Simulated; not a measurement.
# BaTiO3: Sn on a Ba site, part 2 of 4

What does Sn on a Ba site do to the electrons of BaTiO3 (R3m host)? The defect is relaxed in a supercell and its densities are compared with the perfect crystal's.

DFT PBE, scalar-relativistic, plane waves, PAW. The steps go on from the part before.

### Step 3. Relaxing the defect cell

Atoms within 3.2 Å of the site are nudged at random by about 0.03 Å, and the nearest get small starting moments, so that symmetry and spin can break.

File input.yaml:

```yaml
crystal:
  lattice:
    - [5.654733, 3.264762, 4.636787]
    - [-5.654733, 3.264762, 4.636787]
    - [0.0, -6.529523, 4.636787]
  atoms:
    - { symbol: Sn, position: [0.0042248801, -0.0014607819, 0.0089086058], spin: 0.5 }
    - { symbol: Ba, position: [0.0, 0.0, 0.5] }
    - { symbol: Ba, position: [0.0, 0.5, 0.0] }
    - { symbol: Ba, position: [0.0, 0.5, 0.5] }
    - { symbol: Ba, position: [0.5, 0.0, 0.0] }
    - { symbol: Ba, position: [0.5, 0.0, 0.5] }
    - { symbol: Ba, position: [0.5, 0.5, 0.0] }
    - { symbol: Ba, position: [0.5, 0.5, 0.5] }
    - { symbol: Ti, position: [0.24225, 0.24225, 0.24225] }
    - { symbol: Ti, position: [0.24225, 0.24225, 0.74225] }
    - { symbol: Ti, position: [0.24225, 0.74225, 0.24225] }
    - { symbol: Ti, position: [0.24225, 0.74225, 0.74225] }
    - { symbol: Ti, position: [0.74225, 0.24225, 0.24225] }
    - { symbol: Ti, position: [0.74225, 0.24225, 0.74225] }
    - { symbol: Ti, position: [0.74225, 0.74225, 0.24225] }
    - { symbol: Ti, position: [0.74225, 0.74225, 0.74225] }
    - { symbol: O, position: [0.2536491304, 0.2549479651, 0.0091320057], spin: 0.5 }
    - { symbol: O, position: [0.2543, 0.2543, 0.50875] }
    - { symbol: O, position: [0.2568597516, 0.756606282, 0.0111925684], spin: 0.5 }
    - { symbol: O, position: [0.2543, 0.7543, 0.50875] }
    - { symbol: O, position: [0.7529223577, 0.2579150295, 0.0119784507], spin: 0.5 }
    - { symbol: O, position: [0.7543, 0.2543, 0.50875] }
    - { symbol: O, position: [0.7511246491, 0.7526546101, 0.0036099476], spin: 0.5 }
    - { symbol: O, position: [0.7543, 0.7543, 0.50875] }
    - { symbol: O, position: [0.0100224336, 0.2543270344, 0.2573894314], spin: 0.5 }
    - { symbol: O, position: [0.0116324855, 0.2545771355, 0.742175342], spin: 0.5 }
    - { symbol: O, position: [0.0085046941, 0.758074079, 0.2506319268], spin: 0.5 }
    - { symbol: O, position: [0.0111552935, 0.7591517643, 0.7563425025], spin: 0.5 }
    - { symbol: O, position: [0.50875, 0.2543, 0.2543] }
    - { symbol: O, position: [0.50875, 0.2543, 0.7543] }
    - { symbol: O, position: [0.50875, 0.7543, 0.2543] }
    - { symbol: O, position: [0.50875, 0.7543, 0.7543] }
    - { symbol: O, position: [0.248996752, 0.0013811401, 0.2551088976], spin: 0.5 }
    - { symbol: O, position: [0.2537077052, 0.0027173169, 0.7503126851], spin: 0.5 }
    - { symbol: O, position: [0.2543, 0.50875, 0.2543] }
    - { symbol: O, position: [0.2543, 0.50875, 0.7543] }
    - { symbol: O, position: [0.7492532574, 0.0054444429, 0.2522426488], spin: 0.5 }
    - { symbol: O, position: [0.7540192037, 0.0098309004, 0.7458312925], spin: 0.5 }
    - { symbol: O, position: [0.7543, 0.50875, 0.2543] }
    - { symbol: O, position: [0.7543, 0.50875, 0.7543] }
magnetization:
  spin_polarized: true
basis:
  ecutwfc: 420
  fft_grid_basis: typed
kpoints:
  mp_grid: { grid: [3, 3, 3] }
hamiltonian:
  xc: pbe
  pseudopotentials: { kind: paw }
scf:
  occupations: { method: gaussian, width: 0.05 }
output:
  forces: true
  stress: false
  eigenvalues: false
  bader: false
  write_density: false
  volumetric_format: npy
  populations: true
relax:
  adjacent_minimum: "off"
  max_steps: 30
  f_tol: 0.05
```

Started as:

```bash
$ dft run input.yaml --threads 4 --pin off --max-ram 10240MiB --backend cpu --events-out ev --progress --plain --runs-dir out
```

The log of the run:

```text
settings of this run that can trade accuracy for cost: output.eigenvalues: false. Do not mix this run's numbers with those of runs without the same settings; the input reference describes each key
Warning: RAYON_NUM_THREADS=4 ignored (pool sized by the plan → 4); use --threads N
Engine: dft, aarch64-unknown-linux-gnu
[... 1 set-up line as earlier in the session ...]
Pseudopotential: Sn, paw, valence charge 14, recommended cutoff 420 eV (normal), Sn.paw
[... 4 set-up lines as earlier in the session ...]
  parameter kappa = 0.804
  parameter beta = 0.06672455060314922
  exchange = pbe_x(kappa = kappa, mu = beta*pi^2/3)
  correlation = pbe_c(beta = beta)
Crystal: 40 atoms, lattice volume = 513.608 Å³
Basis set: ecut = 420 eV, 9993 PW (Γ), exchange–correlation on 108×108×108 points (8 copies of the dense FFT grid, shifted against one another)
Bands: 206, of which v1, the nominal top of the filled ones, is band 162 counted from 1 (161 counted from 0)
Symmetry: 1 space group operations
Space group: P1 (ITA 1), of the structure as read, at distance tolerance 8.0e-5 Å
Magnetic group: BNS 1.1 (UNI 1), of the structure as read, at distance tolerance 8.0e-5 Å
k-points: 14 of 27 (time reversal used)
Non-local potential: Sn, projectors of the file, l = 0: 2, l = 1: 2, l = 2: 2, l = 3: 2
Non-local potential: Ba, projectors of the file, l = 0: 3, l = 1: 2, l = 2: 2, l = 3: 2
Non-local potential: Ti, projectors of the file, l = 0: 3, l = 1: 2, l = 2: 3, l = 3: 1
Non-local potential: O, projectors of the file, l = 0: 2, l = 1: 2, l = 2: 1
PAW form: soft (Blöchl's): semilocal exchange-correlation on the pseudo side does not see the compensation charge
PAW one-centre angular grid: Sn, 590 points (default); XC on 64 Gauss nodes
PAW one-centre angular grid: Ba, 194 points (default); XC on 64 Gauss nodes
PAW one-centre angular grid: Ti, 590 points (default); XC on 64 Gauss nodes
PAW one-centre angular grid: O, 110 points (default); XC on 64 Gauss nodes
Initial density: superposition of atomic densities (chi_scale 0.1, normalization cell, long waves kept (reshape's long-wave potential 0.12 eV rms))
Starting moments: Σ|m| = 6.5 μB on 13 of 40 sites
Initial wavefunctions: pseudopotential atomic-orbital guess
Functional: x = pbe(κ = 0.804, μ = 0.2195149727645171), c = pbe(β = 0.06672455060314922)
SCF iter   1: F=—  HF=-81338.392484 eV  |F-HF|=—  |Δ(HF+E_count)|=         —  Δρ=4.52e-2 (↑4.52e-2 ↓2.55e-2)  dr2=3.96e1  dr2_m=1.48e0  M=0.000 μB ∫|m|=2.535 μB  β_m=0.30  ethr=3.10e-3  ⟨swp⟩=5.9  Hψ=24510  notcnv=0  defer=214
Mixer restart at iter 1: flushing history
preconditioner: auto → Resta (q_TF=auto, 2.527 Å⁻¹)  ε∞=5.8  [insulator: Δε(μ)=0.625 eV  Ē_g=11.733 eV  σ=0.050 eV  W_gap=1.00  n_scr=146 (ndim 8)  ℏωp=25.7 eV  f_vac=0.000  D(μ)=0.00/eV (n_scr^D=0)  ε∞_Penn≈5.8]
spin=Collinear: Resta preconditioning applied to the charge; magnetization (m = ρ↑ − ρ↓) channel mixes plain (no charge-response kernel on spin).
SCF iter   2: F=—  HF=-81331.832430 eV  |F-HF|=—  |Δ(HF+E_count)|=    6.56e0  Δρ=2.37e-2 (↑2.37e-2 ↓1.96e-2)  dr2=1.25e1  dr2_m=9.07e-1  M=0.000 μB ∫|m|=1.779 μB  β_m=0.43  ethr=3.10e-3  ⟨swp⟩=2.2  Hψ=8457  notcnv=0  defer=1068
SCF iter   3: F=—  HF=-81341.868064 eV  |F-HF|=—  |Δ(HF+E_count)|=    1.00e1  Δρ=1.44e-2 (↑9.84e-3 ↓1.44e-2)  dr2=3.34e0  dr2_m=2.55e-1  M=0.000 μB ∫|m|=0.999 μB  β_m=0.66  ethr=3.10e-3  ⟨swp⟩=3.6  Hψ=9257  notcnv=0  defer=1066
SCF iter   4: F=—  HF=-81346.714790 eV  |F-HF|=—  |Δ(HF+E_count)|=    4.85e0  Δρ=5.72e-3 (↑5.72e-3 ↓5.48e-3)  dr2=7.14e-1  dr2_m=1.25e-2  M=0.000 μB ∫|m|=0.271 μB  β_m=0.64  ethr=1.03e-3  ⟨swp⟩=3.0  Hψ=10237  notcnv=0  defer=1064
SCF iter   5: F=—  HF=-81346.613963 eV  |F-HF|=—  |Δ(HF+E_count)|=   1.01e-1  Δρ=3.13e-3 (↑3.13e-3 ↓2.64e-3)  dr2=1.76e-1  dr2_m=3.24e-3  M=0.000 μB ∫|m|=0.152 μB  β_m=0.67  ethr=2.20e-4  ⟨swp⟩=3.4  Hψ=10892  notcnv=0  defer=1064
SCF iter   6: F=—  HF=-81346.630304 eV  |F-HF|=—  |Δ(HF+E_count)|=         —  Δρ=1.85e-3 (↑1.85e-3 ↓1.61e-3)  dr2=6.41e-2  dr2_m=4.63e-4  M=0.000 μB ∫|m|=0.057 μB  β_m=0.67  ethr=5.43e-5  ⟨swp⟩=2.0  Hψ=9900  notcnv=0  defer=1064
Mixer restart at iter 6: flushing history
SCF iter   7: F=—  HF=-81346.634722 eV  |F-HF|=—  |Δ(HF+E_count)|=   4.42e-3  Δρ=1.32e-3 (↑1.23e-3 ↓1.32e-3)  dr2=3.49e-2  dr2_m=1.42e-4  M=0.000 μB ∫|m|=0.032 μB  β_m=0.56  ethr=1.98e-5  ⟨swp⟩=2.1  Hψ=10477  notcnv=0  defer=1064
SCF iter   8: F=—  HF=-81346.635256 eV  |F-HF|=—  |Δ(HF+E_count)|=   5.34e-4  Δρ=3.33e-4 (↑3.05e-4 ↓3.33e-4)  dr2=2.36e-3  dr2_m=7.76e-5  M=0.000 μB ∫|m|=0.023 μB  β_m=0.64  ethr=1.08e-5  ⟨swp⟩=2.0  Hψ=10369  notcnv=0  defer=1064
SCF iter   9: F=—  HF=-81346.635543 eV  |F-HF|=—  |Δ(HF+E_count)|=   2.87e-4  Δρ=2.15e-4 (↑2.15e-4 ↓1.94e-4)  dr2=1.01e-3  dr2_m=2.48e-5  M=0.000 μB ∫|m|=0.013 μB  β_m=0.67  ethr=7.29e-7  ⟨swp⟩=2.1  Hψ=10253  notcnv=0  defer=1064
SCF iter  10: F=—  HF=-81346.635625 eV  |F-HF|=—  |Δ(HF+E_count)|=   8.21e-5  Δρ=5.65e-5 (↑4.43e-5 ↓5.65e-5)  dr2=6.20e-5  dr2_m=8.77e-7  M=0.000 μB ∫|m|=0.002 μB  β_m=0.64  ethr=3.12e-7  ⟨swp⟩=2.0  Hψ=9964  notcnv=0  defer=1064
SCF iter  11: F=—  HF=-81346.635628 eV  |F-HF|=—  |Δ(HF+E_count)|=   2.61e-6  Δρ=1.98e-5 (↑1.98e-5 ↓1.83e-5)  dr2=9.39e-6  dr2_m=3.55e-8  M=0.000 μB ∫|m|=0.000 μB  β_m=0.72  ethr=1.91e-8  ⟨swp⟩=2.0  Hψ=10058  notcnv=0  defer=1064
SCF iter  12: F=-81346.635630 eV  HF=-81346.635633 eV  |F-HF|=2.97e-6  |Δ(HF+E_count)|=   5.61e-6  Δρ=1.09e-5 (↑1.09e-5 ↓1.07e-5)  dr2=3.67e-6  dr2_m=1.25e-8  M=0.000 μB ∫|m|=0.000 μB  ethr=2.90e-9  ⟨swp⟩=2.1  Hψ=16331  notcnv=0
WARN: the starting moments were not kept: the SCF closed with an absolute magnetisation of 3.0e-4 μB, where they sum to 6.5 μB in size (13 sites). That is at most 0.1 of that sum. Measured as dr2_m measures the in/out step, that magnetisation stands 3.7e-9 eV from none, at or under the dr2_threshold of 6.3e-5 eV: it is no larger than a step whose dr2_m would equal this threshold. The system may hold no moment; this SCF shows only that its start led to no more than that. To try another start: raise the starting moments (crystal.atoms[].spin, magnetization.per_species, magnetization.initial_magnetization, or on a non-collinear deck that types none of these the spinor_matrix: blocks that start its atoms; where the total moment is fixed, keep their sum and leave initial_magnetization as it is; typed ones take the place of any that the run laid by itself, positive ones on a crystal's lanthanoids without a Hubbard term where scf.initial_density.shell_occupations: [] is typed) or, if the notice of its spin-set hold's release reads "site moments contracting" or "site moments show no strong build", lengthen the hold (scf.mixing.spin_hold: { on: { confirm: 4 } }). Each may lead to a state that holds a moment. A second SCF, from the converged charge density, with the starting moments and any scf.initial_density.shell_occupations laid on it anew, would have followed, and was not run: the deck does not ask for one (magnetization.retry_lost_moments is false, the default). To let it run, set magnetization.retry_lost_moments: true and run the deck again, where that key's refused combinations let it; where memory then withholds it, that run's warning says so.
SCF 1 converged in 12 iterations: F = -81346.635630 eV  dr2 = 3.67e-6
relax step   1: F+E_penalty+E_count = -81346.63563017 eV  Δ(F+E_penalty+E_count) = +0.000e0 eV  max|allowed force component| = 6.803e-1 eV/Å  Δτ_max = 0.0000 Å  (12 SCF iters, dr2 threshold 6.25e-5 eV, accepted)
[... 17 lines left out ...]
relax step   2: F+E_penalty+E_count = -81346.75785787 eV  Δ(F+E_penalty+E_count) = -1.222e-1 eV  max|allowed force component| = 7.444e-1 eV/Å  Δτ_max = 0.1951 Å  (8 SCF iters, dr2 threshold 2.89e-5 eV, accepted)
[... 36 lines left out ...]
relax step   5: F+E_penalty+E_count = -81347.06316901 eV  Δ(F+E_penalty+E_count) = -3.060e-2 eV  max|allowed force component| = 2.292e-1 eV/Å  Δτ_max = 0.0450 Å  (6 SCF iters, dr2 threshold 4.29e-5 eV, accepted)
[... 26 lines left out ...]
relax step   7: F+E_penalty+E_count = -81347.08722365 eV  Δ(F+E_penalty+E_count) = -1.272e-3 eV  max|allowed force component| = 6.053e-3 eV/Å  Δτ_max = 0.0118 Å  (8 SCF iters, accepted)
SCF converged after 8 iterations
Magnetization: 0.0000 μB (162.0000 up, 162.0000 down)
Absolute magnetization: 0.0000 μB (∫|ρ↑−ρ↓|, with the PAW one-centre terms)
Spin contamination: 0.0000 ħ² per cell (⟨S²⟩ above its minimum at these occupations)
Per-site moments (μB) at R_I (Å): [(-1.072695636218043e-7, 0.9742531071958814), (-4.299952981897336e-9, 1.1344066718184629), (2.444937719671224e-9, 1.1341143344301068), (5.773512619804012e-9, 1.1184054164727095), (1.7284622879525786e-9, 1.1341369405093447), (3.4821560577585954e-9, 1.1183744338791735), (1.576380230584846e-8, 1.1183087767379958), (-1.2720152253874204e-9, 1.1276686272823002), (1.8893374309791907e-8, 0.7701552953040227), (1.2920386961137978e-8, 0.7683086420529971), (1.0832919198066832e-8, 0.7683879291937149), (-8.498127387250705e-11, 0.7701343990581195), (1.5415850632570712e-8, 0.7683374710070986), (8.02415030517412e-9, 0.7701705516165774), (8.032176552035445e-9, 0.7700691491767154), (3.097216480533481e-8, 0.772416746257256), (-2.2313894111336634e-8, 0.7702618798879477), (1.063596220618162e-8, 0.7812797402963141), (-2.3716316149778074e-8, 0.7684385070469311), (-7.318339425304994e-9, 0.7702555582098018), (-2.974050244114467e-8, 0.7684354698768917), (-8.578960503893479e-9, 0.7702582724768074), (-3.847061110076103e-9, 0.798243502909299), (-5.9437608472005545e-9, 0.772751297885662), (-2.0167454334801744e-8, 0.7702064069629931), (-4.718115770870333e-8, 0.7683086420529971), (-3.315933395933669e-8, 0.7683879291937149), (2.069455603648098e-9, 0.7978078128279539), (1.4740244259162244e-8, 0.7811173289164459), (-5.301242666758327e-9, 0.7701705516165774), (3.957083753802972e-9, 0.7701468500119509), (-7.764432792243006e-9, 0.772416746257256), (-2.4992880314769013e-8, 0.7701552953040227), (-2.7073248920514892e-8, 0.7683130876622629), (1.253660887810185e-8, 0.7810532474535962), (-1.335618253917401e-9, 0.7701343990581195), (-3.337246102272763e-8, 0.7683374710070986), (4.236250569366289e-8, 0.797817168103287), (3.412113498923026e-11, 0.7700691491767154), (-8.954378677021292e-9, 0.7724224077820403)]
Free energy (F): -81347.087224 eV
Harris-Foulkes:  -81347.087224 eV  (|F-HF|=3.16e-9)
Internal energy: -81347.087224 eV  (E = F + TS)
E sigma→0 (E₀):  -81347.087224 eV
Fermi energy:    11.484139 eV
--- Per-component energies (eV) ---
  E_band       = -1235.858836
  E_kinetic    = 7784.773466
  E_local      = -17560.300106  (includes V_loc(G=0)·N_el)
  E_nonlocal   = 1541.589696
  E_hartree    = 7057.942503
  E_xc         = -4146.910641
  E_vxc        = -4329.719377  (∫ρ·V_xc dr)
  E_paw        = -52865.293248  (= ΣΔE_a)
  E_vpaw       = -2788.147865  (= ΣTr[D̂ρ^β])
  E_aug_tail   = 0.058788  (compensation charges beyond the density's cutoff)
  E_ewald      = -23158.947683
  E_smearing   = -0.000000  (= −TS)
  E_closure    = 0.000000  (closes the sum)
  Σ components = -81347.087224   (vs F -81347.087224, Δ=0.00e0)
--- Forces (eV/Å), atoms counted from 1 ---
  atom   1  Sn    -0.00045982     0.00136289     0.00328266
  atom   2  Ba     0.00031171    -0.00050532     0.00197542
  atom   3  Ba     0.00016345     0.00119894     0.00349101
  atom   4  Ba     0.00007988     0.00007289    -0.00079316
  atom   5  Ba     0.00063381     0.00000380     0.00294856
  atom   6  Ba     0.00034474     0.00096102    -0.00042999
  atom   7  Ba    -0.00001979    -0.00094318     0.00025399
  atom   8  Ba    -0.00002601     0.00117782    -0.00340554
  atom   9  Ti    -0.00016227    -0.00003038    -0.00138599
  atom  10  Ti    -0.00006187     0.00142081    -0.00092616
  atom  11  Ti     0.00067984     0.00122131    -0.00161549
  atom  12  Ti    -0.00251002    -0.00153791    -0.00500951
  atom  13  Ti    -0.00071405     0.00076544    -0.00161452
  atom  14  Ti     0.00244978    -0.00199467    -0.00548625
  atom  15  Ti    -0.00193128     0.00290878    -0.00605467
  atom  16  Ti     0.00044364     0.00169109     0.00253278
  atom  17  O     -0.00014420     0.00016177     0.00101440
  atom  18  O     -0.00020336    -0.00175752     0.00110638
  atom  19  O      0.00052454    -0.00037977    -0.00063104
  atom  20  O     -0.00052027     0.00140559     0.00200085
  atom  21  O     -0.00102957    -0.00026853    -0.00026349
  atom  22  O      0.00103897    -0.00005143     0.00087776
  atom  23  O      0.00025940     0.00328130    -0.00021568
  atom  24  O      0.00013607    -0.00160234     0.00051122
  atom  25  O      0.00038202     0.00002769     0.00238408
  atom  26  O      0.00004284     0.00093425    -0.00003565
  atom  27  O     -0.00030252    -0.00180550     0.00006774
  atom  28  O     -0.00367791    -0.00194986    -0.00099145
  atom  29  O      0.00115150    -0.00015936     0.00019055
  atom  30  O     -0.00033904    -0.00134084     0.00041180
  atom  31  O     -0.00165307     0.00008135     0.00259718
  atom  32  O     -0.00084777    -0.00050680    -0.00067610
  atom  33  O      0.00014151    -0.00042038     0.00205576
  atom  34  O      0.00006017     0.00120123     0.00069433
  atom  35  O     -0.00065642    -0.00021031    -0.00082955
  atom  36  O      0.00087042    -0.00131172     0.00053245
  atom  37  O      0.00003378    -0.00093690     0.00072120
  atom  38  O      0.00326877    -0.00165182    -0.00031733
  atom  39  O      0.00164348    -0.00017386     0.00219131
  atom  40  O      0.00060045    -0.00033184    -0.00122466
  max |Σ_I F_I| component: 6.48e-5 eV/Å
--- Relaxed structure (7 steps of the walk, 7 accepted, 0 SCFs on fresh bases) ---
  F+E_penalty+E_count = -81347.08722365 eV   max|allowed force component| = 6.053e-3 eV/Å
  atoms:
    - { symbol: Sn, position: [-0.030059285015181507, -0.030104663211612277, -0.03012675304092564] }
    - { symbol: Ba, position: [0.00031606714478293885, 0.0003285260836466408, 0.4946573495781072] }
    - { symbol: Ba, position: [0.00029209969328788943, 0.49489719490889417, 4.299225972984044e-5] }
    - { symbol: Ba, position: [0.0019470143966541231, 0.49791856225074327, 0.4976462684216805] }
    - { symbol: Ba, position: [0.49491360599804396, 0.00031787184538045743, 2.98603304210443e-5] }
    - { symbol: Ba, position: [0.49789811909279996, 0.0019389117588957117, 0.49765300420037617] }
    - { symbol: Ba, position: [0.4979164558252241, 0.4979168604571299, 0.0016344029703811436] }
    - { symbol: Ba, position: [0.4959502784877088, 0.49594690262264496, 0.4957271417364594] }
    - { symbol: Ti, position: [0.23948166554633232, 0.23947720884830098, 0.23920875008002992] }
    - { symbol: Ti, position: [0.23954627707497608, 0.23955026334993743, 0.7458779343981796] }
    - { symbol: Ti, position: [0.23958161576165943, 0.7461213490511838, 0.23929756047934012] }
    - { symbol: Ti, position: [0.24651512707570467, 0.7435357052496004, 0.7432632311275056] }
    - { symbol: Ti, position: [0.746122511026396, 0.23956264086441859, 0.23929771720610613] }
    - { symbol: Ti, position: [0.7435466541641287, 0.24652200811296782, 0.7432560959628113] }
    - { symbol: Ti, position: [0.7435214841644886, 0.7435004644061736, 0.24632678187981932] }
    - { symbol: Ti, position: [0.7413492381371682, 0.7413617693409441, 0.7410937791139082] }
    - { symbol: O, position: [0.2588999103263976, 0.2589045026396799, 0.007558531639320326] }
    - { symbol: O, position: [0.25509500821316555, 0.25508992423082477, 0.5103131349100893] }
    - { symbol: O, position: [0.2560560596836081, 0.7544593791786338, 0.007346703692286294] }
    - { symbol: O, position: [0.2535617079194272, 0.7553629949993028, 0.5104513888987456] }
    - { symbol: O, position: [0.7544555035544477, 0.256026602831187, 0.007346899232421045] }
    - { symbol: O, position: [0.7553731013485095, 0.25362302525988323, 0.5104448975173375] }
    - { symbol: O, position: [0.7631431352151123, 0.76316980785587, 0.006183809856726841] }
    - { symbol: O, position: [0.7557262308190826, 0.7557089788092808, 0.5079765728677591] }
    - { symbol: O, position: [0.007845327783182005, 0.25889260157496685, 0.25860149054173676] }
    - { symbol: O, position: [0.007634387627050487, 0.25605440349662933, 0.7541403027540827] }
    - { symbol: O, position: [0.0076391623819587195, 0.7544659954337345, 0.25566645543998645] }
    - { symbol: O, position: [0.006499410251559312, 0.7631444483260266, 0.7628757404899873] }
    - { symbol: O, position: [0.5106047575755472, 0.2551105829951501, 0.25480116086491705] }
    - { symbol: O, position: [0.5107619548496161, 0.2536187720088366, 0.755082684500655] }
    - { symbol: O, position: [0.5107413416037256, 0.75534029550903, 0.25330490647353726] }
    - { symbol: O, position: [0.5083285284933398, 0.7557055168933848, 0.7553864021534243] }
    - { symbol: O, position: [0.25889750051627336, 0.007856082123171987, 0.25859649171121085] }
    - { symbol: O, position: [0.256033580593878, 0.00763600496500122, 0.7541443265096568] }
    - { symbol: O, position: [0.2551026595515389, 0.5106221620960272, 0.2548134563956426] }
    - { symbol: O, position: [0.25359982312875823, 0.5107614625655559, 0.7550862537357488] }
    - { symbol: O, position: [0.7544319002487374, 0.00763721519377264, 0.25570897449157026] }
    - { symbol: O, position: [0.7631322153294846, 0.006499050515026417, 0.7628362679508609] }
    - { symbol: O, position: [0.7553567584327394, 0.5107431450214877, 0.2532858320460902] }
    - { symbol: O, position: [0.7557136998786856, 0.5083423878382861, 0.755417503522276] }
--- Löwdin populations: 40 sites ---
  site symbol       q [e]    m [muB]
     0     Sn     13.1150    -0.0000
     1     Ba      8.2258    -0.0000
     2     Ba      8.2258     0.0000
     3     Ba      8.2254     0.0000
     4     Ba      8.2258     0.0000
     5     Ba      8.2254     0.0000
     6     Ba      8.2254     0.0000
     7     Ba      8.2236     0.0000
     8     Ti     10.7963     0.0000
     9     Ti     10.7991     0.0000
    10     Ti     10.7990     0.0000
    11     Ti     10.7940     0.0000
    12     Ti     10.7991     0.0000
    13     Ti     10.7940     0.0000
    14     Ti     10.7940     0.0000
    15     Ti     10.8034     0.0000
    16      O      6.8342    -0.0000
    17      O      6.8920     0.0000
    18      O      6.8172    -0.0000
    19      O      6.8651    -0.0000
    20      O      6.8172    -0.0000
    21      O      6.8650    -0.0000
    22      O      6.8292     0.0000
    23      O      6.8486     0.0000
    24      O      6.8342    -0.0000
    25      O      6.8171    -0.0000
    26      O      6.8171    -0.0000
    27      O      6.8288     0.0000
    28      O      6.8917     0.0000
    29      O      6.8650    -0.0000
    30      O      6.8648     0.0000
    31      O      6.8484    -0.0000
    32      O      6.8341    -0.0000
    33      O      6.8171    -0.0000
    34      O      6.8917     0.0000
    35      O      6.8649    -0.0000
    36      O      6.8171    -0.0000
    37      O      6.8289     0.0000
    38      O      6.8647    -0.0000
    39      O      6.8484    -0.0000
  spilling = 0.008106 (of n_electrons = 324.000000)
settings of this run that can trade accuracy for cost: output.eigenvalues: false. Do not mix this run's numbers with those of runs without the same settings; the input reference describes each key
```

Run time: 16 min. Hardware: 4 threads of Arm Neoverse V2, shared host; peak memory 3.7 GiB.

```csv
step,energy from step 1 (eV),largest force component (eV/Å)
1,0.000,0.680
2,-0.122,0.744
3,-0.327,0.546
4,-0.397,0.336
5,-0.428,0.229
6,-0.450,0.078
7,-0.452,0.006
```

(Part 2 of 4 ends here.)
